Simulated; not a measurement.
# CdTe: the structure under pressure, part 2 of 3

Aim: for CdTe, follow the structure under pressure.

DFT PBE, scalar-relativistic, plane waves, PAW.

## Step 3: Cell and atoms relaxed at 4 GPa

It takes the final geometry of step 2.

input.yaml reads:

```yaml
crystal:
  lattice:
    - [4.1661878953, 0.0, 0.0]
    - [-2.0830939477, 3.6080245542, 0.0]
    - [0.0, 0.0, 10.3595122189]
  atoms:
    - { symbol: Cd, position: [0.0, 0.3333396133, 0.6666666667] }
    - { symbol: Cd, position: [0.6666603867, 0.6666603867, 0.0] }
    - { symbol: Cd, position: [0.3333396133, 0.0, 0.3333333333] }
    - { symbol: Te, position: [0.0, 0.3333340787, 0.1666666667] }
    - { symbol: Te, position: [0.6666659213, 0.6666659213, 0.5] }
    - { symbol: Te, position: [0.3333340787, 0.0, 0.8333333333] }
scf:
  occupations: { method: gaussian, width: 0.03 }
output:
  forces: true
  stress: true
  eigenvalues: true
hamiltonian:
  xc: pbe
basis:
  ecutwfc: 450
kpoints:
  mp_grid: { grid: [8, 8, 4] }
relax:
  f_tol: 0.005
  max_steps: 60
  cell: { stress_tol: 0.03, p_target: 4 }
```

Started as:

```
> dft run input.yaml --threads 5 --pin off --max-ram 15360MiB --backend cpu --events-out ev --progress --plain --runs-dir out
```

The program printed:

```text
Warning: the atoms were moved onto the symmetric positions of the space group found under crystal.symmetry.tolerance 1.0e-5 (fractional; no operation is sought that the atoms, as they stand in a round, miss by more than twice it, and no atom is moved by as much as it), and the run uses the moved positions. Before a round's move an operation carried an atom to 5.23e-5 Å from where it should land, the largest such distance. Atom 0 (counting from 0) moved farthest, by 2.62e-5 Å; the longest move in fractions of the cell, of whichever atom, is 0.88 of the tolerance, in 1 round. To run the atoms as typed, lower crystal.symmetry.tolerance until the operations that they miss are no longer found, or set crystal.symmetry.detect: false (a key that needs symmetry detection or time reversal refuses this as the deck is read). The positions used, in the order of the run's atom list: position: [0.0, 0.33333333333333337, 0.6666666666666666]; position: [0.6666666666666667, 0.6666666666666667, 0.0]; position: [0.33333333333333337, 0.0, 0.3333333333333333]; position: [0.0, 0.3333333333333333, 0.16666666666666663]; position: [0.6666666666666666, 0.6666666666666666, 0.5]; position: [0.3333333333333333, 0.0, 0.8333333333333334]; The lattice was moved too: crystal.lattice keeps the space group found at crystal.symmetry.tolerance 1.0e-5 only nearly: the operation that it misses by the most changes a squared length by the fraction 4.70e-11. The run uses the lattice that is a stretch of the typed one, with no rotation, onto the one that keeps every operation to a double's rounding (on a very oblique basis the stretch itself rounds by more); the deck's lattice vector that moved farthest moved by 4.92e-11 Å. To run the lattice as typed, set crystal.symmetry.detect: false, as for the atoms. crystal.lattice made exact, in Å and degrees: [[4.166187895260149, 2.8867571535276274e-11, 0.0], [-2.0830939476550747, 3.6080245542200777, 0.0], [0.0, 0.0, 10.3595122189]]. Pasted over the deck's crystal.lattice, beside positions in fractional coordinates, it runs the same cell (given as lengths and angles, that cell in the form's own orientation, a rigid turn of the misfit's size from the one run here, for which a checkpoint.post_process_only pass over this run's state can be refused: where this run relaxes nothing, give such a pass this deck's own crystal.lattice, as typed; behind a relaxation, as crystal.lattice, the state's own cell, identity.cell in its checkpoint.json), and a matrix so pasted ends this notice, except on a very skew basis of the lattice, where the rounding of the pasted numbers themselves can read as a misfit: the cell is then moved again, and that move is told again. The lattice as run is in this notice's lattice.as_run_ang field (Run.prep()["deck_notices"] in Python, the deck_notice line of an events file, deck_notices of dft run --dry-run=json, or deck_notices in record.json in the deck's checkpoint.write directory).
Warning: RAYON_NUM_THREADS=5 ignored (pool sized by the plan → 5); use --threads N
Engine: dft, x86_64-unknown-linux-gnu
Pseudopotentials: kind: paw
Pseudopotential: Cd, paw, valence charge 20, recommended cutoff 420 eV (normal), Cd.paw
Pseudopotential: Te, paw, valence charge 16, recommended cutoff 420 eV (normal), Te.paw
Functional definition: PBE
  parameter kappa = 0.804
  parameter beta = 0.06672455060314922
  exchange = pbe_x(kappa = kappa, mu = beta*pi^2/3)
  correlation = pbe_c(beta = beta)
Crystal: 6 atoms, lattice volume = 155.721 Å³
Basis set: ecut = 450 eV, 3353 PW (Γ), exchange–correlation on 60×60×144 points (8 copies of the dense FFT grid, shifted against one another)
Bands: 65, of which v1, the nominal top of the filled ones, is band 54 counted from 1 (53 counted from 0)
Symmetry: 36 space group operations
Space group: R-3m (ITA 166), of the structure as read, at distance tolerance 5.4e-5 Å
k-points: 35 of 256
Non-local potential: Cd, projectors of the file, l = 0: 3, l = 1: 2, l = 2: 2, l = 3: 1
Non-local potential: Te, projectors of the file, l = 0: 2, l = 1: 2, l = 2: 2, l = 3: 2
PAW form: soft (Blöchl's): semilocal exchange-correlation on the pseudo side does not see the compensation charge
PAW one-centre angular grid: Cd, 590 points (default); XC on 64 Gauss nodes
PAW one-centre angular grid: Te, 590 points (default); XC on 64 Gauss nodes
Initial density: superposition of atomic densities (neutral atoms: chi_scale 0, normalization atom), corrected by the library's trained network
Initial wavefunctions: pseudopotential atomic-orbital guess
Functional: x = pbe(κ = 0.804, μ = 0.2195149727645171), c = pbe(β = 0.06672455060314922)
SCF iter   1: F=—  HF=-45704.665818 eV  |F-HF|=—  |Δ(HF+E_count)|=         —  Δρ=1.97e-3  dr2=1.20e-2  ethr=1.77e-3  ⟨swp⟩=6.4  Hψ=8299  notcnv=0  defer=24
preconditioner: auto → LDOS  [metal: Δε(μ)=0.023 eV  Ē_g=11.549 eV  σ=0.030 eV  W_gap=0.37  n_scr=50 (ndim 8)  ℏωp=21.9 eV  f_vac=0.018  D(μ)=3.43/eV (n_scr^D=24)  β→1.0]
SCF iter   2: F=—  HF=-45704.661896 eV  |F-HF|=—  |Δ(HF+E_count)|=   3.92e-3  Δρ=8.35e-4  dr2=6.48e-4  ethr=1.12e-5  ⟨swp⟩=2.2  Hψ=3812  notcnv=0  defer=149
SCF iter   3: F=—  HF=-45704.662002 eV  |F-HF|=—  |Δ(HF+E_count)|=   1.06e-4  Δρ=3.59e-4  dr2=1.90e-4  ethr=6.00e-7  ⟨swp⟩=2.0  Hψ=3937  notcnv=0  defer=149
SCF iter   4: F=—  HF=-45704.661939 eV  |F-HF|=—  |Δ(HF+E_count)|=   6.30e-5  Δρ=9.96e-5  dr2=2.50e-5  ethr=1.76e-7  ⟨swp⟩=2.8  Hψ=3948  notcnv=0  defer=149
SCF iter   5: F=—  HF=-45704.661829 eV  |F-HF|=—  |Δ(HF+E_count)|=   1.11e-4  Δρ=2.24e-5  dr2=9.49e-7  ethr=2.31e-8  ⟨swp⟩=2.0  Hψ=3067  notcnv=0  defer=149
SCF iter   6: F=-45704.661828 eV  HF=-45704.661829 eV  |F-HF|=3.79e-8  |Δ(HF+E_count)|=   1.28e-7  Δρ=4.90e-6  dr2=4.94e-8  ethr=9.26e-11  ⟨swp⟩=11.3  Hψ=10680  notcnv=0
SCF 1 converged in 6 iterations: F = -45704.661828 eV  dr2 = 4.94e-8
relax step   1: F+E_penalty+E_count = -45704.66182850 eV  Δ(F+E_penalty+E_count) = +0.000e0 eV  max|allowed force component| = 1.365e-26 eV/Å  Δτ_max = 0.0000 Å  P = +6.001 GPa  Ω = 155.721 Å³  (6 SCF iters, dr2 threshold 1.00e-7 eV, accepted)
Crystal: 6 atoms, lattice volume = 165.626 Å³
Basis set: ecut = 450 eV, 3643 PW (Γ), exchange–correlation on 60×60×144 points (8 copies of the dense FFT grid, shifted against one another)
Initial density: handed on by an earlier stage of this run
Initial wavefunctions: those handed on with the density
iter 1 solved again at ethr=1.59e-6 eV; its pass at ethr=3.10e-3 eV (dr2=1.71e-3 eV) is discarded
SCF iter   1: F=—  HF=-45704.899577 eV  |F-HF|=—  |Δ(HF+E_count)|=         —  Δρ=1.17e-3  dr2=2.09e-3  ethr=1.59e-6  ⟨swp⟩=3.1  Hψ=11482  notcnv=0
preconditioner: auto → LDOS  [metal: Δε(μ)=0.004 eV  Ē_g=11.251 eV  σ=0.030 eV  W_gap=0.07  n_scr=50 (ndim 8)  ℏωp=21.2 eV  f_vac=0.025  D(μ)=5.98/eV (n_scr^D=50)  β→1.0]
SCF iter   2: F=—  HF=-45704.899713 eV  |F-HF|=—  |Δ(HF+E_count)|=   1.36e-4  Δρ=6.39e-4  dr2=4.91e-4  ethr=1.59e-6  ⟨swp⟩=2.2  Hψ=4214  notcnv=0
SCF iter   3: F=—  HF=-45704.899503 eV  |F-HF|=—  |Δ(HF+E_count)|=   2.10e-4  Δρ=3.31e-4  dr2=1.08e-4  ethr=4.55e-7  ⟨swp⟩=2.0  Hψ=4164  notcnv=0
SCF iter   4: F=—  HF=-45704.899478 eV  |F-HF|=—  |Δ(HF+E_count)|=   2.44e-5  Δρ=1.01e-4  dr2=1.17e-5  ethr=1.00e-7  ⟨swp⟩=2.0  Hψ=3702  notcnv=0
SCF iter   5: F=—  HF=-45704.899476 eV  |F-HF|=—  |Δ(HF+E_count)|=   1.73e-6  Δρ=2.92e-5  dr2=8.16e-7  ethr=1.08e-8  ⟨swp⟩=3.0  Hψ=4761  notcnv=0
SCF iter   6: F=-45704.899476 eV  HF=-45704.899476 eV  |F-HF|=2.01e-9  |Δ(HF+E_count)|=   1.72e-7  Δρ=4.26e-6  dr2=1.66e-8  ethr=5.56e-10  ⟨swp⟩=6.1  Hψ=8890  notcnv=0
SCF 2 converged in 6 iterations: F = -45704.899476 eV  dr2 = 1.66e-8
relax step   2: F+E_penalty+E_count = -45704.89947629 eV  Δ(F+E_penalty+E_count) = -2.376e-1 eV  max|allowed force component| = 5.918e-27 eV/Å  Δτ_max = 0.0000 Å  P = +1.992 GPa  Ω = 165.626 Å³  energy of the carried Pulay correction = -2.294e-3 eV  (6 SCF iters, dr2 threshold 6.00e-7 eV, rejected (line search))
Crystal: 6 atoms, lattice volume = 160.386 Å³
Basis set: ecut = 450 eV, 3499 PW (Γ), exchange–correlation on 60×60×144 points (8 copies of the dense FFT grid, shifted against one another)
iter 1 solved again at ethr=4.09e-7 eV; its pass at ethr=3.10e-3 eV (dr2=4.42e-4 eV) is discarded
SCF iter   1: F=—  HF=-45704.804780 eV  |F-HF|=—  |Δ(HF+E_count)|=         —  Δρ=5.83e-4  dr2=5.20e-4  ethr=4.09e-7  ⟨swp⟩=2.9  Hψ=11270  notcnv=0
preconditioner: auto → LDOS  [metal: Δε(μ)=0.015 eV  Ē_g=11.388 eV  σ=0.030 eV  W_gap=0.27  n_scr=50 (ndim 8)  ℏωp=21.5 eV  f_vac=0.016  D(μ)=5.21/eV (n_scr^D=38)  β→1.0]
SCF iter   2: F=—  HF=-45704.804788 eV  |F-HF|=—  |Δ(HF+E_count)|=   7.33e-6  Δρ=2.76e-4  dr2=8.94e-5  ethr=4.09e-7  ⟨swp⟩=3.0  Hψ=4191  notcnv=0
SCF iter   3: F=—  HF=-45704.804712 eV  |F-HF|=—  |Δ(HF+E_count)|=   7.53e-5  Δρ=1.53e-4  dr2=2.22e-5  ethr=8.28e-8  ⟨swp⟩=2.0  Hψ=4164  notcnv=0
SCF iter   4: F=—  HF=-45704.804692 eV  |F-HF|=—  |Δ(HF+E_count)|=   2.06e-5  Δρ=4.76e-5  dr2=2.45e-6  ethr=2.06e-8  ⟨swp⟩=2.0  Hψ=2945  notcnv=0
SCF iter   5: F=—  HF=-45704.804630 eV  |F-HF|=—  |Δ(HF+E_count)|=   6.17e-5  Δρ=1.41e-5  dr2=1.79e-7  ethr=2.26e-9  ⟨swp⟩=2.0  Hψ=3674  notcnv=0
SCF iter   6: F=—  HF=-45704.804630 eV  |F-HF|=—  |Δ(HF+E_count)|=   3.98e-8  Δρ=1.86e-6  dr2=3.10e-9  ethr=1.66e-10  ⟨swp⟩=2.0  Hψ=3876  notcnv=0
SCF iter   7: F=—  HF=-45704.804630 eV  |F-HF|=—  |Δ(HF+E_count)|=  7.71e-10  Δρ=2.13e-7  dr2=4.45e-11  ethr=2.87e-12  ⟨swp⟩=2.0  Hψ=4059  notcnv=0
SCF iter   8: F=-45704.804630 eV  HF=-45704.804630 eV  |F-HF|=7.28e-12  |Δ(HF+E_count)|=  4.37e-11  Δρ=2.81e-8  dr2=1.57e-12  ethr=1.00e-12  ⟨swp⟩=6.3  Hψ=9506  notcnv=0
SCF 3 converged in 8 iterations: F = -45704.804630 eV  dr2 = 1.57e-12
relax step   3: F+E_penalty+E_count = -45704.80463011 eV  Δ(F+E_penalty+E_count) = -1.428e-1 eV  max|allowed force component| = 2.693e-28 eV/Å  Δτ_max = 0.0000 Å  P = +3.940 GPa  Ω = 160.386 Å³  energy of the carried Pulay correction = -1.108e-3 eV  (8 SCF iters, accepted)
Crystal: 6 atoms, lattice volume = 160.248 Å³
iter 1 solved again at ethr=1.48e-9 eV; its pass at ethr=3.10e-3 eV (dr2=1.60e-6 eV) is discarded
SCF iter   1: F=—  HF=-45704.801315 eV  |F-HF|=—  |Δ(HF+E_count)|=         —  Δρ=1.89e-5  dr2=4.47e-7  ethr=1.48e-9  ⟨swp⟩=3.1  Hψ=9623  notcnv=0
preconditioner: auto → LDOS  [metal: Δε(μ)=0.004 eV  Ē_g=11.399 eV  σ=0.030 eV  W_gap=0.08  n_scr=50 (ndim 8)  ℏωp=21.6 eV  f_vac=0.018  D(μ)=5.42/eV (n_scr^D=38)  β→1.0]
SCF iter   2: F=—  HF=-45704.801249 eV  |F-HF|=—  |Δ(HF+E_count)|=   6.58e-5  Δρ=7.73e-6  dr2=7.09e-8  ethr=4.14e-10  ⟨swp⟩=2.4  Hψ=3644  notcnv=0
SCF iter   3: F=—  HF=-45704.801249 eV  |F-HF|=—  |Δ(HF+E_count)|=   1.83e-9  Δρ=4.84e-6  dr2=2.23e-8  ethr=1.11e-11  ⟨swp⟩=7.4  Hψ=9402  notcnv=0
SCF iter   4: F=-45704.801249 eV  HF=-45704.801249 eV  |F-HF|=1.05e-9  |Δ(HF+E_count)|=   6.87e-9  Δρ=1.32e-6  dr2=1.78e-9  ethr=1.11e-11  ⟨swp⟩=4.0  Hψ=6924  notcnv=0
the search or the solves at the SCF's close seem to have found levels that the self-consistency loop had missed (the run counts 1). By its estimate they hold under 1e-12 electrons; where the run keeps them, the occupations were computed again with them
SCF 4 converged in 4 iterations: F = -45704.801249 eV  dr2 = 1.78e-9
relax step   4: F+E_penalty+E_count = -45704.80124937 eV  Δ(F+E_penalty+E_count) = +3.381e-3 eV  max|allowed force component| = 3.568e-27 eV/Å  Δτ_max = 0.0000 Å  P = +3.997 GPa  Ω = 160.248 Å³  energy of the carried Pulay correction = -1.076e-3 eV  (4 SCF iters, dr2 threshold 1.20e-8 eV, accepted)
Basis set: ecut = 450 eV, 3499 PW (Γ), exchange–correlation on 60×60×150 points (8 copies of the dense FFT grid, shifted against one another)
Initial wavefunctions: pseudopotential atomic-orbital guess (no wavefunctions were taken with the density)
iter 1 solved again at ethr=3.96e-8 eV; its pass at ethr=3.10e-3 eV (dr2=4.28e-5 eV) is discarded
SCF iter   1: F=—  HF=-45704.801667 eV  |F-HF|=—  |Δ(HF+E_count)|=         —  Δρ=1.84e-4  dr2=1.67e-6  ethr=3.96e-8  ⟨swp⟩=4.0  Hψ=15029  notcnv=0
preconditioner: auto → LDOS  [metal: Δε(μ)=0.004 eV  Ē_g=11.399 eV  σ=0.030 eV  W_gap=0.08  n_scr=50 (ndim 8)  ℏωp=21.6 eV  f_vac=0.017  D(μ)=5.43/eV (n_scr^D=38)  β→1.0]
SCF iter   2: F=—  HF=-45704.802382 eV  |F-HF|=—  |Δ(HF+E_count)|=   7.15e-4  Δρ=2.41e-5  dr2=5.21e-7  ethr=1.55e-9  ⟨swp⟩=2.0  Hψ=4162  notcnv=0
SCF iter   3: F=—  HF=-45704.802382 eV  |F-HF|=—  |Δ(HF+E_count)|=   4.43e-7  Δρ=1.07e-5  dr2=1.01e-7  ethr=4.82e-10  ⟨swp⟩=2.0  Hψ=4164  notcnv=0
SCF iter   4: F=—  HF=-45704.802382 eV  |F-HF|=—  |Δ(HF+E_count)|=   2.04e-7  Δρ=2.63e-6  dr2=6.83e-9  ethr=9.32e-11  ⟨swp⟩=2.0  Hψ=3745  notcnv=0
SCF iter   5: F=—  HF=-45704.802382 eV  |F-HF|=—  |Δ(HF+E_count)|=   1.16e-8  Δρ=3.70e-7  dr2=1.12e-10  ethr=6.33e-12  ⟨swp⟩=2.0  Hψ=4157  notcnv=0
SCF iter   6: F=-45704.802382 eV  HF=-45704.802382 eV  |F-HF|=2.18e-11  |Δ(HF+E_count)|=  2.26e-10  Δρ=5.09e-8  dr2=4.88e-12  ethr=1.00e-12  ⟨swp⟩=6.7  Hψ=10203  notcnv=0
SCF 5 converged in 6 iterations: F = -45704.802382 eV  dr2 = 4.88e-12
relax step   5: F+E_penalty+E_count = -45704.80238181 eV  Δ(F+E_penalty+E_count) = -1.132e-3 eV  max|allowed force component| = 2.304e-27 eV/Å  Δτ_max = 0.0000 Å  P = +4.001 GPa  Ω = 160.248 Å³  stress off target by 2.60e-3 GPa  SCF on the basis re-selected at this cell (its energy is not comparable with the rows above)  (6 SCF iters)
basis re-selected at this cell: Δ(F+E_penalty+E_count) = -1.132e-3 eV, ΔP = +0.004 GPa vs the last step (what re-selecting the basis moved, of the pressure what is left beyond the Pulay correction that the steps carried, after the strain that the cell walked since its last selection, with what the two solves' SCF thresholds leave and, on support functions, any second-order correction that the steps lacked; it is no measure of the basis error at this ecutwfc). The dense FFT grid was sized anew with the basis: this SCF ran on 30×30×75 points, the steps before it on 30×30×72, so part of this shift can come from that change (see relax.cell in the input reference). This SCF's stress stands 2.60e-3 GPa from its target on what of the cell is left free (relax.cell.stress_tol is 3.00e-2 GPa) and its largest allowed force component is 2.30e-27 eV/Å (relax.f_tol is 5.00e-3 eV/Å): within both
SCF converged after 6 iterations
Free energy (F): -45704.802382 eV
Harris-Foulkes:  -45704.802382 eV  (|F-HF|=2.18e-11)
Internal energy: -45704.799940 eV  (E = F + TS)
E sigma→0 (E₀):  -45704.801161 eV
Entropy (-TS):   -0.002442 eV (-0.407 meV/atom)
Fermi energy:    11.096360 eV
--- Per-component energies (eV) ---
  E_band       = -2008.455017
  E_kinetic    = 2059.768051
  E_local      = -13314.308594  (includes V_loc(G=0)·N_el)
  E_nonlocal   = -830.141127
  E_hartree    = 6909.067543
  E_xc         = -904.798237
  E_vxc        = -979.782452  (∫ρ·V_xc dr)
  E_paw        = -26237.761674  (= ΣΔE_a)
  E_vpaw       = -2762.125873  (= ΣTr[D̂ρ^β])
  E_aug_tail   = -0.000025  (compensation charges beyond the density's cutoff)
  E_ewald      = -13386.625876
  E_smearing   = -0.002442  (= −TS)
  E_closure    = -0.000000  (closes the sum)
  Σ components = -45704.802382   (vs F -45704.802382, Δ=0.00e0)
--- Forces (eV/Å), atoms counted from 1 ---
  atom   1  Cd     0.00000000     0.00000000     0.00000000
  atom   2  Cd     0.00000000    -0.00000000     0.00000000
  atom   3  Cd     0.00000000    -0.00000000    -0.00000000
  atom   4  Te    -0.00000000     0.00000000     0.00000000
  atom   5  Te    -0.00000000    -0.00000000     0.00000000
  atom   6  Te    -0.00000000     0.00000000    -0.00000000
  max |Σ_I F_I| component: 3.41e-27 eV/Å
--- Stress (GPa, compression-positive) ---
        4.002599      -0.000000       0.000000
        0.000000       4.002599      -0.000000
        0.000000      -0.000000       3.997631
  P = ⅓ Tr σ = 4.0009 GPa (40.009 kbar)
--- Band table (eV; the first three rows and the last of 35) ---
  k-point 0: bands = ["-91.3193", "-91.3193", "-91.3193", "-52.3819", "-52.3819", "-52.3817", "-52.3817", "-52.3817", "-52.3817", "-52.3817", "-52.3816", "-52.3816", "-25.2078", "-25.2078", "-25.2078", "-25.2078", "-25.2078", "-25.2078", "-25.1991", "-25.1991", "-25.1976", "-25.1976", "-25.1976", "-25.1976", "-25.1934", "-25.1929", "-25.1929", "-0.8818", "-0.0624", "-0.0624", "2.5518", "2.5518", "2.5518", "2.5518", "2.6678", "2.6678", "2.6850", "2.6850", "2.7242", "2.7311", "2.7311", "2.8012", "2.8012", "2.8012", "2.8012", "6.4616", "6.4616", "10.5076", "10.6211", "10.6211", "10.9841", "10.9841", "10.9841", "10.9841", "11.7688", "14.0700", "14.0700", "15.7899", "15.7899", "15.7899", "15.7899", "16.4018", "16.4018", "18.1876", "18.3670"]
  k-point 1: bands = ["-91.3193", "-91.3193", "-91.3193", "-52.3820", "-52.3819", "-52.3817", "-52.3817", "-52.3817", "-52.3816", "-52.3816", "-52.3816", "-52.3816", "-25.2078", "-25.2078", "-25.2078", "-25.2078", "-25.2078", "-25.2078", "-25.1990", "-25.1990", "-25.1981", "-25.1981", "-25.1973", "-25.1973", "-25.1934", "-25.1931", "-25.1927", "-0.8212", "-0.3776", "0.2136", "2.5194", "2.5194", "2.5965", "2.5965", "2.6348", "2.6740", "2.6740", "2.6948", "2.7212", "2.7362", "2.7362", "2.7765", "2.7765", "2.8194", "2.8194", "5.8220", "7.3953", "9.6982", "10.6485", "10.6485", "10.8468", "10.8468", "11.1002", "11.1002", "12.5230", "13.9560", "14.0164", "15.3250", "15.3250", "16.3393", "16.4906", "16.4906", "16.5212", "17.5571", "18.1595"]
  k-point 2: bands = ["-91.3193", "-91.3193", "-91.3193", "-52.3820", "-52.3818", "-52.3818", "-52.3817", "-52.3817", "-52.3816", "-52.3816", "-52.3816", "-52.3816", "-25.2078", "-25.2078", "-25.2078", "-25.2078", "-25.2078", "-25.2078", "-25.1986", "-25.1986", "-25.1986", "-25.1986", "-25.1971", "-25.1971", "-25.1932", "-25.1932", "-25.1927", "-0.6460", "-0.6460", "0.3287", "2.5076", "2.5076", "2.6174", "2.6416", "2.6416", "2.6416", "2.6416", "2.7120", "2.7120", "2.7525", "2.7525", "2.7525", "2.7525", "2.8262", "2.8262", "5.5908", "8.5125", "8.5125", "10.7273", "10.7273", "10.7273", "10.7273", "11.1470", "11.1470", "13.4782", "13.4782", "13.8987", "15.1603", "15.1603", "16.3146", "16.8770", "16.8770", "17.3459", "17.3459", "17.3459"]
  k-point 34: bands = ["-91.3193", "-91.3193", "-91.3193", "-52.3819", "-52.3819", "-52.3819", "-52.3818", "-52.3818", "-52.3818", "-52.3818", "-52.3818", "-52.3818", "-25.2073", "-25.2073", "-25.2068", "-25.2066", "-25.2064", "-25.2064", "-25.1988", "-25.1988", "-25.1988", "-25.1980", "-25.1977", "-25.1977", "-25.1918", "-25.1917", "-25.1917", "0.2292", "0.2292", "0.2968", "2.5461", "2.5928", "2.5928", "2.6875", "2.7097", "2.7097", "2.7278", "2.7579", "2.7579", "2.8393", "2.8597", "2.8597", "2.9969", "3.2912", "3.2912", "6.1002", "6.7266", "6.7266", "8.0752", "8.0752", "8.6785", "8.6785", "8.9745", "9.8333", "13.2848", "13.2848", "13.6729", "14.9094", "15.8439", "15.8439", "17.3222", "17.3773", "17.3773", "18.6303", "18.9022"]
--- Relaxed structure (4 steps of the walk, 3 accepted, 1 SCFs on fresh bases) ---
  F+E_penalty+E_count = -45704.80238181 eV   max|allowed force component| = 2.304e-27 eV/Å   (the final SCF, on the basis selected at the relaxed cell)
  cell:  # Å, volume = 160.2484 Å³
    - [4.208364178108343, 2.915981554313739e-11, -4.3748000434347676e-33]
    - [-2.1041820890794245, 3.644550286603665, 1.9003782055247125e-33]
    - [-1.0878240646981903e-32, -8.241091399228714e-34, 10.448077128406558]
  atoms:
    - { symbol: Cd, position: [5.551115123125783e-17, 0.33333333333333337, 0.6666666666666666] }
    - { symbol: Cd, position: [0.6666666666666667, 0.6666666666666666, 2.9586264419941815e-38] }
    - { symbol: Cd, position: [0.3333333333333333, -4.038967080995111e-28, 0.3333333333333333] }
    - { symbol: Te, position: [5.551115123125783e-17, 0.33333333333333326, 0.16666666666666663] }
    - { symbol: Te, position: [0.6666666666666666, 0.6666666666666665, 0.5] }
    - { symbol: Te, position: [0.33333333333333326, -4.0389659503904064e-28, 0.8333333333333334] }
```

Wall time 25 s (5 threads of AMD EPYC 7R43 (Zen 3), shared host); peak memory 0.82 GiB.

Step by step:

```csv
step,energy from step 1 (eV/cell),largest force component (eV/Å),pressure (GPa),volume (Å³)
1,0.0000,0.0000,6.00,155.72
2,-0.2376,0.0000,1.99,165.63
3,-0.1428,0.0000,3.94,160.39
4,-0.1394,0.0000,4.00,160.25
5,-0.1406,0.0000,4.00,160.25
```

Step 1 is the start. Step 5 repeats the geometry before it on a plane-wave basis chosen anew for that cell, so its energy need not be comparable with the rows above. Step 2 was tried and not accepted.

«Before» is this run's own start.

|  | before | after | change |
| --- | --- | --- | --- |
| a (Å) | 4.166 | 4.208 | +1.0 % |
| b (Å) | 4.166 | 4.208 | +1.0 % |
| c (Å) | 10.360 | 10.448 | +0.9 % |
| volume (Å³/atom) | 25.95 | 26.71 | +2.9 % |
| shortest distance (Å) | 2.961 | 2.989 | +1.0 % |
| space group (0.01 Å) | R-3m | R-3m | same |

Forces and stress were held to the start's 36 operations: a distortion of lower symmetry was not tested.

[end of part 2 of 3]
